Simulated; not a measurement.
# C₂H₃Cl₃Ge: single points with varied inputs

How do the results and run time of C₂H₃Cl₃Ge respond when the settings are drawn wide?

Computed with an electronic-structure code, Gaussian basis. Level: the settings change from run to run.

## 1. The geometry

The geometry comes from an earlier relaxation with PBE0-D4 in a triple-zeta def2 set; it is a stationary point, not always the lowest conformer.

SMILES `C=[CH][Ge]([Cl])([Cl])[Cl]`, 9 atoms, charge 0, spin multiplicity 1.

Atoms are counted from 1 here; the program's logs count them from 0.

Bond lengths: C1–C2 1.325 Å, C1–H7 1.086 Å, C1–H8 1.085 Å, C2–Ge3 1.918 Å, C2–H9 1.086 Å, Ge3–Cl4 2.134 Å, Ge3–Cl5 2.134 Å, Ge3–Cl6 2.134 Å. Angles: C2–C1–H7 121.2°, C2–C1–H8 122.1°, H7–C1–H8 116.7°, C1–C2–Ge3 122.1°, C1–C2–H9 121.5°, Ge3–C2–H9 116.4°, C2–Ge3–Cl4 111.5°, C2–Ge3–Cl5 110.8°, C2–Ge3–Cl6 111.5°, Cl4–Ge3–Cl5 108.0°, Cl4–Ge3–Cl6 106.8°, Cl5–Ge3–Cl6 108.0°.

## 2. B97/def2-mTZVP

Set apart from the defaults: multiplicity 3, a point charge of 2.00 e beside it.

in.yaml

```yaml
crystal:
  periodic: [false, false, false]
  atoms:
    - {symbol: C, position_ang: [1.272648, -1.050415, -0.043073]}
    - {symbol: C, position_ang: [0.225319, -0.552924, 0.598241]}
    - {symbol: Ge, position_ang: [-0.866826, 0.831507, -0.155920]}
    - {symbol: Cl, position_ang: [-2.894820, 0.200242, -0.364923]}
    - {symbol: Cl, position_ang: [-0.148891, 1.398149, -2.084338]}
    - {symbol: Cl, position_ang: [-0.886178, 2.571556, 1.079691]}
    - {symbol: H, position_ang: [1.881437, -1.834253, 0.397397]}
    - {symbol: H, position_ang: [1.565463, -0.699808, -1.027496]}
    - {symbol: H, position_ang: [-0.059653, -0.910553, 1.583321]}
basis:
  gaussian: {orbitals: def2-mTZVP, point_charges: [{charge: 2.00, position_ang: [6.170, 0.732, -0.961]}]}
magnetization: {spin_polarized: true, initial_magnetization: 2}
hamiltonian: {xc: {name: B97}}
output: {forces: true}
```

Launch:

```
$ dft run in.yaml --threads 4 --pin off --events-out ev --progress --plain --max-ram 11315MiB
```

Standard output, shortened:

```text
Functional definition: B97
  name "B97"
  cite "Becke, J. Chem. Phys. 107, 8554 (1997) doi:10.1063/1.475007"
[...]
      + integral(e_c_pw_opposite_spin*poly(b97_u_opposite, cos0, cos1, cos2))
1352 factors; integrals over basis functions are off by at most 1.1e-3 eV
[...]
mean field -96200.67521778 eV, -3535.3096070936 hartree, gradient 3.2e-5 eV, S^2 2.007247; 2 other end points of the search recorded, 0 dependent functions left out
[...]
reference -96200.67524574 eV, -3535.3096081214 hartree; 50, 48 occupied and 99, 101 virtual orbitals, 1352 factors
Total energy: -96200.67524574 eV, -3535.3096081214 hartree
Atom 0 at     1.272648    -1.050415    -0.043073 Å, force     8.176880    -3.729901    -4.350921 eV/Å
Atom 1 at     0.225319    -0.552924     0.598241 Å, force    -7.699623     3.904839     4.304595 eV/Å
Atom 2 at    -0.866826     0.831507    -0.155920 Å, force    -0.588639    -0.390401     0.654191 eV/Å
Atom 3 at    -2.894820     0.200242    -0.364923 Å, force    -0.225594    -0.105406    -0.044932 eV/Å
Atom 4 at    -0.148891     1.398149    -2.084338 Å, force     0.426087     0.123196    -0.574286 eV/Å
Atom 5 at    -0.886178     2.571556     1.079691 Å, force     0.099241     0.433098     0.282718 eV/Å
Atom 6 at     1.881437    -1.834253     0.397397 Å, force     0.030643    -0.120623    -0.116214 eV/Å
Atom 7 at     1.565463    -0.699808    -1.027496 Å, force    -0.041760    -0.168588    -0.114211 eV/Å
Atom 8 at    -0.059653    -0.910553     1.583321 Å, force    -0.093251     0.037631    -0.038881 eV/Å
Dipole moment:    -0.158786    -0.378126     0.286332 e Å
```

Wall time 18 s (4 threads of Arm Neoverse V1, shared host); peak memory 0.81 GiB.

Largest force 9.985 eV/Å, dipole 2.40 D, ⟨S²⟩ 2.007.

## 3. BLYP/x2c-TZVPPall

This run has charge +1, multiplicity 2, coordinates scaled by 1.25, D4 dispersion.

in.yaml

```yaml
crystal:
  periodic: [false, false, false]
  atoms:
    - {symbol: C, position_ang: [1.590810, -1.313019, -0.053841]}
    - {symbol: C, position_ang: [0.281649, -0.691155, 0.747801]}
    - {symbol: Ge, position_ang: [-1.083532, 1.039383, -0.194900]}
    - {symbol: Cl, position_ang: [-3.618525, 0.250303, -0.456153]}
    - {symbol: Cl, position_ang: [-0.186113, 1.747686, -2.605423]}
    - {symbol: Cl, position_ang: [-1.107723, 3.214445, 1.349613]}
    - {symbol: H, position_ang: [2.351796, -2.292816, 0.496746]}
    - {symbol: H, position_ang: [1.956829, -0.874760, -1.284370]}
    - {symbol: H, position_ang: [-0.074566, -1.138191, 1.979151]}
basis:
  gaussian: {orbitals: x2c-TZVPPall}
total_charge: 1
magnetization: {spin_polarized: true, initial_magnetization: 1}
hamiltonian: {xc: {name: BLYP}, dispersion: d4}
```

Launched as before.

Standard output, shortened:

```text
Functional definition: BLYP
  name "BLYP"
  cite "Becke, Phys. Rev. A 38, 3098 (1988) doi:10.1103/PhysRevA.38.3098"
  cite "Lee, Yang & Parr, Phys. Rev. B 37, 785 (1988) doi:10.1103/PhysRevB.37.785"
[...]
1808 factors; their error is unknown
[...]
mean field -96909.31673398 eV, -3561.3517024796 hartree, gradient 8.4e-6 eV, S^2 0.753191; 16 other end points of the search recorded, 0 dependent functions left out
reference -96909.31718257 eV, -3561.3517189652 hartree; 49, 48 occupied and 229, 230 virtual orbitals, 1808 factors
Total energy: -96909.82056353 eV, -3561.3702178742 hartree
Relativity: scalar
```

It took 97 s on 4 threads of Arm Neoverse V1, shared host; peak memory 1.1 GiB.

⟨S²⟩ 0.753.

## 4. r2SCANh/ANO-RCC-VTZP

This run has coordinates scaled by 0.92, density fitting with cc-pVTZ-jkfit, the search for lower states set to off.

in.yaml

```yaml
crystal:
  periodic: [false, false, false]
  atoms:
    - {symbol: C, position_ang: [1.170836, -0.966382, -0.039627]}
    - {symbol: C, position_ang: [0.207293, -0.508690, 0.550381]}
    - {symbol: Ge, position_ang: [-0.797480, 0.764986, -0.143447]}
    - {symbol: Cl, position_ang: [-2.663234, 0.184223, -0.335729]}
    - {symbol: Cl, position_ang: [-0.136979, 1.286297, -1.917591]}
    - {symbol: Cl, position_ang: [-0.815284, 2.365831, 0.993315]}
    - {symbol: H, position_ang: [1.730922, -1.687513, 0.365605]}
    - {symbol: H, position_ang: [1.440226, -0.643824, -0.945296]}
    - {symbol: H, position_ang: [-0.054880, -0.837709, 1.456655]}
basis:
  gaussian: {orbitals: ANO-RCC-VTZP, fitting: {mean_field: cc-pVTZ-jkfit}}
hamiltonian: {xc: {name: r2SCANh}}
scf: {lower_state_search: off}
output: {forces: true}
```

The command is unchanged.

Standard output, shortened:

```text
Functional definition: r2SCANh
  name "r2SCANh"
  cite "Bursch, Neugebauer, Ehlert & Grimme, J. Chem. Phys. 156, 134105 (2022) doi:10.1063/5.0086040"
  cite "Furness, Kaplan, Ning, Perdew & Sun, J. Phys. Chem. Lett. 11, 8208 (2020) doi:10.1021/acs.jpclett.0c02405"
  cite "Furness, Kaplan, Ning, Perdew & Sun, J. Phys. Chem. Lett. 11, 9248 (2020) doi:10.1021/acs.jpclett.0c03077"
  parent r2scan
[...]
818 factors; integrals over basis functions are off by at most 5.0e-1 eV
[...]
mean field -96918.08307496 eV, -3561.6738595685 hartree, gradient 3.7e-6 eV, S^2 0.000000; 0 other end points of the search recorded, 0 dependent functions left out
[...]
reference -96918.08309578 eV, -3561.6738603336 hartree; 49, 49 occupied and 198, 198 virtual orbitals, 818 factors
Total energy: -96918.08309578 eV, -3561.6738603336 hartree
Relativity: scalar
Atom 0 at     1.170836    -0.966382    -0.039627 Å, force     3.975491    -2.046670    -2.174374 eV/Å
Atom 1 at     0.207293    -0.508690     0.550381 Å, force    -3.819992     1.803112     2.357723 eV/Å
Atom 2 at    -0.797480     0.764986    -0.143447 Å, force     0.351846    -0.483068     0.303032 eV/Å
Atom 3 at    -2.663234     0.184223    -0.335729 Å, force    -4.540313    -1.492882    -0.450607 eV/Å
Atom 4 at    -0.136979     1.286297    -1.917591 Å, force     1.594962     1.255732    -4.279285 eV/Å
Atom 5 at    -0.815284     2.365831     0.993315 Å, force     0.012699     3.882493     2.824113 eV/Å
Atom 6 at     1.730922    -1.687513     0.365605 Å, force     2.244917    -2.759564     1.408920 eV/Å
Atom 7 at     1.440226    -0.643824    -0.945296 Å, force     1.162301     1.115799    -3.453584 eV/Å
Atom 8 at    -0.054880    -0.837709     1.456655 Å, force    -0.981912    -1.274951     3.464062 eV/Å
Dipole moment:     0.310294    -0.347524     0.138984 e Å
Checks for a lower state left out: stability, starts, cluster_reference, orbital_swaps, neighbouring_geometries, increment
```

Run time: 14 s. Hardware: 4 threads of Arm Neoverse V1, shared host; peak memory 0.75 GiB.

Largest force 4.972 eV/Å, dipole 2.34 D.

## 5. rPW86-PBE/x2c-TZVPPall

Set apart from the defaults: charge +1, multiplicity 2, a grid of angular degree 11, relativity set to none.

in.yaml

```yaml
crystal:
  periodic: [false, false, false]
  atoms:
    - {symbol: C, position_ang: [1.272648, -1.050415, -0.043073]}
    - {symbol: C, position_ang: [0.225319, -0.552924, 0.598241]}
    - {symbol: Ge, position_ang: [-0.866826, 0.831507, -0.155920]}
    - {symbol: Cl, position_ang: [-2.894820, 0.200242, -0.364923]}
    - {symbol: Cl, position_ang: [-0.148891, 1.398149, -2.084338]}
    - {symbol: Cl, position_ang: [-0.886178, 2.571556, 1.079691]}
    - {symbol: H, position_ang: [1.881437, -1.834253, 0.397397]}
    - {symbol: H, position_ang: [1.565463, -0.699808, -1.027496]}
    - {symbol: H, position_ang: [-0.059653, -0.910553, 1.583321]}
basis:
  gaussian: {orbitals: x2c-TZVPPall, final_grid: {core_spheres: 5, valence_spheres: 4, degree: 11}}
total_charge: 1
magnetization: {spin_polarized: true, initial_magnetization: 1}
hamiltonian: {xc: {name: rPW86-PBE}, pseudopotentials: {relativity: none}}
output: {forces: true}
```

Same command.

Standard output, shortened:

```text
Functional definition: rPW86-PBE
  name "rPW86-PBE"
  cite "Murray, Lee & Langreth, J. Chem. Theory Comput. 5, 2754 (2009) doi:10.1021/ct900365q"
  cite "Perdew, Burke & Ernzerhof, Phys. Rev. Lett. 77, 3865 (1996) doi:10.1103/PhysRevLett.77.3865"
  parent pbe
[...]
1808 factors; their error is unknown
[...]
mean field -95986.35411401 eV, -3527.4334518021 hartree, gradient 2.4e-6 eV, S^2 0.751683; 10 other end points of the search recorded, 0 dependent functions left out
[...]
reference -95986.35428510 eV, -3527.4334580896 hartree; 49, 48 occupied and 229, 230 virtual orbitals, 1808 factors
WARN: the results are in doubt because the basis set is contracted for relativity, which is off
Total energy: -95986.35428510 eV, -3527.4334580896 hartree
Atom 0 at     1.272648    -1.050415    -0.043073 Å, force     1.686171    -0.877987    -0.905244 eV/Å
Atom 1 at     0.225319    -0.552924     0.598241 Å, force    -1.908174     1.029918     0.964977 eV/Å
Atom 2 at    -0.866826     0.831507    -0.155920 Å, force     0.536650    -0.304283    -0.241098 eV/Å
Atom 3 at    -2.894820     0.200242    -0.364923 Å, force    -0.528446    -0.178751    -0.026721 eV/Å
Atom 4 at    -0.148891     1.398149    -2.084338 Å, force    -0.015269     0.105974    -0.154985 eV/Å
Atom 5 at    -0.886178     2.571556     1.079691 Å, force    -0.008151     0.435442     0.348746 eV/Å
Atom 6 at     1.881437    -1.834253     0.397397 Å, force     0.109492    -0.104692     0.018844 eV/Å
Atom 7 at     1.565463    -0.699808    -1.027496 Å, force     0.089698    -0.012192    -0.105766 eV/Å
Atom 8 at    -0.059653    -0.910553     1.583321 Å, force     0.038030    -0.093428     0.101248 eV/Å
Dipole moment:     0.656559    -0.703753     0.241966 e Å
In doubt: the basis set is contracted for relativity, which is off
```

Run time: 57 s. Hardware: 4 threads of Arm Neoverse V1, shared host; peak memory 1.1 GiB.

Largest force 2.373 eV/Å, ⟨S²⟩ 0.752. The log holds a warning on this run.

[end of part 1 of 2]
